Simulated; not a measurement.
# CH4OSSi: one molecule under many settings, part 2 of 2

Gaussian basis; the settings change from run to run. Earlier steps stand in the parts before.

## 7. wB97M-V/pcseg-2

This run has atoms shaken by 0.15 Å, density fitting with def2-universal-jkfit, a grid of angular degree 11, a point charge of 0.50 e beside it, relativity set to scalar, high accuracy.

in.yaml

```yaml
crystal:
  periodic: [false, false, false]
  atoms:
    - {symbol: C, position_ang: [-0.380879, 1.255000, -0.181822]}
    - {symbol: O, position_ang: [0.383538, 0.347045, 0.836254]}
    - {symbol: Si, position_ang: [0.104407, -1.109679, -0.012737]}
    - {symbol: S, position_ang: [-1.016921, -0.155039, -1.666232]}
    - {symbol: H, position_ang: [0.189281, 1.701129, -0.657185]}
    - {symbol: H, position_ang: [-1.377896, 1.603572, 0.218047]}
    - {symbol: H, position_ang: [1.754379, -1.559261, -0.138536]}
    - {symbol: H, position_ang: [-0.210201, -2.280178, 0.892645]}
basis:
  gaussian: {orbitals: pcseg-2, fitting: {mean_field: def2-universal-jkfit}, final_grid: {core_spheres: 5, valence_spheres: 4, degree: 11}, point_charges: [{charge: 0.50, position_ang: [4.885, -0.896, 0.382]}]}
hamiltonian: {xc: {name: wB97M-V}, pseudopotentials: {relativity: scalar}}
accuracy: high
```

Command:

```
$ dft run in.yaml --threads 2 --pin off --events-out ev --progress --plain --max-ram 4352MiB
```

Output, shortened:

```text
Functional definition: wB97M-V
  name "wB97M-V"
  cite "Mardirossian & Head-Gordon, J. Chem. Phys. 144, 214110 (2016) doi:10.1063/1.4952647"
  cite "Becke, J. Chem. Phys. 107, 8554 (1997) doi:10.1063/1.475007"
  cite "Vydrov & Van Voorhis, J. Chem. Phys. 133, 244103 (2010) doi:10.1063/1.3521275"
  # Of w^i u^j: cxij and so on, Table III.
[...]
  gx(w, u) = 1 - cx + cx01*u + cx10*w
  gss(w, u) = css00 + css04*u^4 + css10*w + css20*w^2 + css43*w^4*u^3
  gos(w, u) = cos00 + cos10*w + (cos20 + cos21*u)*w^2 + (cos60 + cos61*u)*w^6
[...]
      + integral(e_c_pw_mod_opposite_spin*gos(b97_w_opposite, b97_u_opposite)) + vv10(b, c)
480 factors; integrals over basis functions are off by at most 1.3e0 eV
480 factors; integrals over basis functions are off by at most 2.7e-6 eV
[...]
mean field -21903.06775274 eV, -804.9228934805 hartree, gradient 8.5e-8 eV, S^2 0.000000; 0 other end points of the search recorded, 0 dependent functions left out
reference -21903.06775836 eV, -804.9228936872 hartree; 24, 24 occupied and 160, 160 virtual orbitals, 480 factors
Total energy: -21903.06775836 eV, -804.9228936872 hartree
Relativity: scalar
```

Run time: 27 s. Hardware: 2 threads of Arm Neoverse V1, shared host; peak memory 0.37 GiB.

## 8. LC-wPBE/6-31G

Options: density fitting with cc-pVTZ-jkfit.

in.yaml

```yaml
crystal:
  periodic: [false, false, false]
  atoms:
    - {symbol: C, position_ang: [-0.404392, 1.085596, -0.191950]}
    - {symbol: O, position_ang: [0.339529, 0.467763, 0.845139]}
    - {symbol: Si, position_ang: [0.435266, -1.066801, 0.209909]}
    - {symbol: S, position_ang: [-0.679628, -0.283718, -1.419769]}
    - {symbol: H, position_ang: [0.165375, 1.893795, -0.653419]}
    - {symbol: H, position_ang: [-1.362032, 1.453553, 0.179949]}
    - {symbol: H, position_ang: [1.824424, -1.508069, -0.072223]}
    - {symbol: H, position_ang: [-0.226444, -2.099219, 1.046764]}
basis:
  gaussian: {orbitals: 6-31G, fitting: {mean_field: cc-pVTZ-jkfit}}
hamiltonian: {xc: {name: LC-wPBE}}
output: {forces: true}
```

The command is unchanged.

Output, shortened:

```text
Functional definition: LC-wPBE
  name "LC-wPBE"
  cite "Vydrov & Scuseria, J. Chem. Phys. 125, 234109 (2006) doi:10.1063/1.2409292"
  cite "Heyd & Scuseria, J. Chem. Phys. 120, 7274 (2004) doi:10.1063/1.1668634"
  cite "Ernzerhof & Perdew, J. Chem. Phys. 109, 3313 (1998) doi:10.1063/1.476928"
  cite "Perdew, Burke & Ernzerhof, Phys. Rev. Lett. 77, 3865 (1996) doi:10.1103/PhysRevLett.77.3865"
  parent pbe
[...]
520 factors; integrals over basis functions are off by at most 2.3e-3 eV
520 factors; integrals over basis functions are off by at most 1.2e-6 eV
[...]
mean field -21850.45365709 eV, -802.9893611286 hartree, gradient 1.4e-5 eV, S^2 0.000000; 0 other end points of the search recorded, 0 dependent functions left out
[...]
reference -21850.45365709 eV, -802.9893611288 hartree; 24, 24 occupied and 28, 28 virtual orbitals, 520 factors
Total energy: -21850.45365709 eV, -802.9893611288 hartree
Atom 0 at    -0.404392     1.085596    -0.191950 Å, force    -0.759793     2.094960    -0.285738 eV/Å
Atom 1 at     0.339529     0.467763     0.845139 Å, force     0.221290     1.980137     1.451658 eV/Å
Atom 2 at     0.435266    -1.066801     0.209909 Å, force     1.341664    -3.784260     0.459801 eV/Å
Atom 3 at    -0.679628    -0.283718    -1.419769 Å, force    -0.848768    -0.105915    -1.611574 eV/Å
Atom 4 at     0.165375     1.893795    -0.653419 Å, force    -0.102275    -0.050674     0.095284 eV/Å
Atom 5 at    -1.362032     1.453553     0.179949 Å, force     0.142355     0.019826    -0.038188 eV/Å
Atom 6 at     1.824424    -1.508069    -0.072223 Å, force     0.137600    -0.038169    -0.109192 eV/Å
Atom 7 at    -0.226444    -2.099219     1.046764 Å, force    -0.132073    -0.115906     0.037948 eV/Å
Dipole moment:     0.068613    -0.145635     0.048806 e Å
```

Wall time 1 s (2 threads of Arm Neoverse V1, shared host).

Largest force 4.041 eV/Å, dipole 0.81 D.

## 9. revPBE0/pcseg-2

Edit in.yaml of step 8 so:

```diff
@@ -12,4 +12,4 @@
 basis:
-  gaussian: {orbitals: 6-31G, fitting: {mean_field: cc-pVTZ-jkfit}}
-hamiltonian: {xc: {name: LC-wPBE}}
+  gaussian: {orbitals: pcseg-2}
+hamiltonian: {xc: {name: revPBE0}}
 output: {forces: true}
```

Launched as before.

Output, shortened:

```text
Functional definition: revPBE0
  name "revPBE0"
  cite "Zhang & Yang, Phys. Rev. Lett. 80, 890 (1998) doi:10.1103/PhysRevLett.80.890"
  cite "Adamo & Barone, J. Chem. Phys. 110, 6158 (1999) doi:10.1063/1.478522"
  cite "Perdew, Burke & Ernzerhof, Phys. Rev. Lett. 77, 3865 (1996) doi:10.1103/PhysRevLett.77.3865"
[...]
1096 factors; their error is unknown
[...]
mean field -21860.45710479 eV, -803.3569810508 hartree, gradient 1.9e-5 eV, S^2 0.000000; 0 other end points of the search recorded, 0 dependent functions left out
[...]
reference -21860.45715122 eV, -803.3569827571 hartree; 24, 24 occupied and 160, 160 virtual orbitals, 1096 factors
Total energy: -21860.45715122 eV, -803.3569827571 hartree
Atom 0 at    -0.404392     1.085596    -0.191950 Å, force    -0.061909     0.159978    -0.028859 eV/Å
Atom 1 at     0.339529     0.467763     0.845139 Å, force     0.072537     0.006818     0.136518 eV/Å
Atom 2 at     0.435266    -1.066801     0.209909 Å, force     0.024635    -0.058600     0.014181 eV/Å
Atom 3 at    -0.679628    -0.283718    -1.419769 Å, force    -0.049744    -0.074086    -0.130322 eV/Å
Atom 4 at     0.165375     1.893795    -0.653419 Å, force    -0.018749    -0.010645     0.014423 eV/Å
Atom 5 at    -1.362032     1.453553     0.179949 Å, force     0.024277     0.001745    -0.009052 eV/Å
Atom 6 at     1.824424    -1.508069    -0.072223 Å, force     0.008715    -0.011380    -0.000758 eV/Å
Atom 7 at    -0.226444    -2.099219     1.046764 Å, force     0.000236    -0.013830     0.003869 eV/Å
Dipole moment:     0.024274    -0.002619     0.043101 e Å
```

Run time: 4.1 s. Hardware: 2 threads of Arm Neoverse V1, shared host; peak memory 0.41 GiB.

Largest force 0.174 eV/Å, dipole 0.24 D.

## 10. PBEsol/def2-mTZVPP

Set apart from the defaults: unrestricted orbitals, a point charge of 0.50 e beside it, D4 dispersion.

Edit in.yaml of step 9 so:

```diff
@@ -12,4 +12,5 @@
 basis:
-  gaussian: {orbitals: pcseg-2}
-hamiltonian: {xc: {name: revPBE0}}
+  gaussian: {orbitals: def2-mTZVPP, point_charges: [{charge: 0.50, position_ang: [6.623, 0.247, 0.995]}]}
+magnetization: {spin_polarized: true, initial_magnetization: 0}
+hamiltonian: {xc: {name: PBEsol}, dispersion: d4}
 output: {forces: true}
```

Launched as before.

Output, shortened:

```text
Functional definition: PBEsol
  name "PBEsol"
  cite "Perdew et al., Phys. Rev. Lett. 100, 136406 (2008) doi:10.1103/PhysRevLett.100.136406"
  cite "Perdew, Burke & Ernzerhof, Phys. Rev. Lett. 77, 3865 (1996) doi:10.1103/PhysRevLett.77.3865"
  parent pbesol
[...]
1059 factors; their error is unknown
[...]
mean field -21808.83085735 eV, -801.4597514513 hartree, gradient 2.9e-5 eV, S^2 0.000000; 0 other end points of the search recorded, 0 dependent functions left out
[...]
reference -21808.83089263 eV, -801.4597527476 hartree; 24, 24 occupied and 93, 93 virtual orbitals, 1059 factors
Total energy: -21808.88957782 eV, -801.4619093885 hartree
Atom 0 at    -0.404392     1.085596    -0.191950 Å, force    -0.006656     0.022800     0.023478 eV/Å
Atom 1 at     0.339529     0.467763     0.845139 Å, force     0.247457     0.377395     0.528321 eV/Å
Atom 2 at     0.435266    -1.066801     0.209909 Å, force    -0.111710    -0.417124    -0.106528 eV/Å
Atom 3 at    -0.679628    -0.283718    -1.419769 Å, force    -0.190728    -0.182389    -0.505369 eV/Å
Atom 4 at     0.165375     1.893795    -0.653419 Å, force     0.208582     0.307776    -0.182988 eV/Å
Atom 5 at    -1.362032     1.453553     0.179949 Å, force    -0.360823     0.129594     0.136814 eV/Å
Atom 6 at     1.824424    -1.508069    -0.072223 Å, force     0.293499    -0.070193    -0.034889 eV/Å
Atom 7 at    -0.226444    -2.099219     1.046764 Å, force    -0.073691    -0.170386     0.141520 eV/Å
Dipole moment:    -0.058797     0.018592     0.025176 e Å
```

Run time: 2.9 s. Hardware: 2 threads of Arm Neoverse V1, shared host.

Largest force 0.695 eV/Å, dipole 0.32 D, ⟨S²⟩ 0.000.

## 11. The runs in one table

| level | charge | multiplicity | geometry | functions | energy (eV) | time |
| --- | --- | --- | --- | --- | --- | --- |
| B97/def2-TZVPP | 0 | 1 | relaxed | 202 | -21861.460 | 11 s |
| LC-wPBE/x2c-TZVPPall | 1 | 2 | relaxed, point charge | 202 | -21894.925 | 5.5 s |
| CAM-B3LYP/ANO-RCC-VTZP | 0 | 1 | scaled | 184 | -21912.410 | 15 s |
| PBE0/def2-mTZVPP | 0 | 1 | relaxed | 117 | -21854.048 | 6.5 s |
| rPW86-PBE/def2-SVP | 0 | 1 | relaxed | 84 | -21878.444 | 0.8 s |
| wB97M-V/pcseg-2 | 0 | 1 | shaken, point charge | 184 | -21903.068 | 27 s |
| LC-wPBE/6-31G | 0 | 1 | relaxed | 52 | -21850.454 | 1 s |
| revPBE0/pcseg-2 | 0 | 1 | relaxed | 184 | -21860.457 | 4.1 s |
| PBEsol/def2-mTZVPP | 0 | 1 | relaxed, point charge | 117 | -21808.890 | 2.9 s |

## 12. Summary of results

What follows sums up all 2 parts.

```
                                         quantity                      value
                                             runs                          9
                                         quickest  rPW86-PBE/def2-SVP, 0.8 s
                                          slowest      wB97M-V/pcseg-2, 27 s
spread of total energies, same state and geometry                    28.0 eV
                  dipole, same state and geometry             0.16 to 0.81 D
```

**Reading.** Run time spans a factor of 34, from rPW86-PBE/def2-SVP to wB97M-V/pcseg-2. The jobs differ in tasks and options as well as level. The totals spread over 28 eV; they can't be compared across methods or bases. At the PBE0-D4/def2-TZVP geometry and in the same state, runs without warnings or point charges leave forces up to 4.04 eV/Å (LC-wPBE/6-31G).
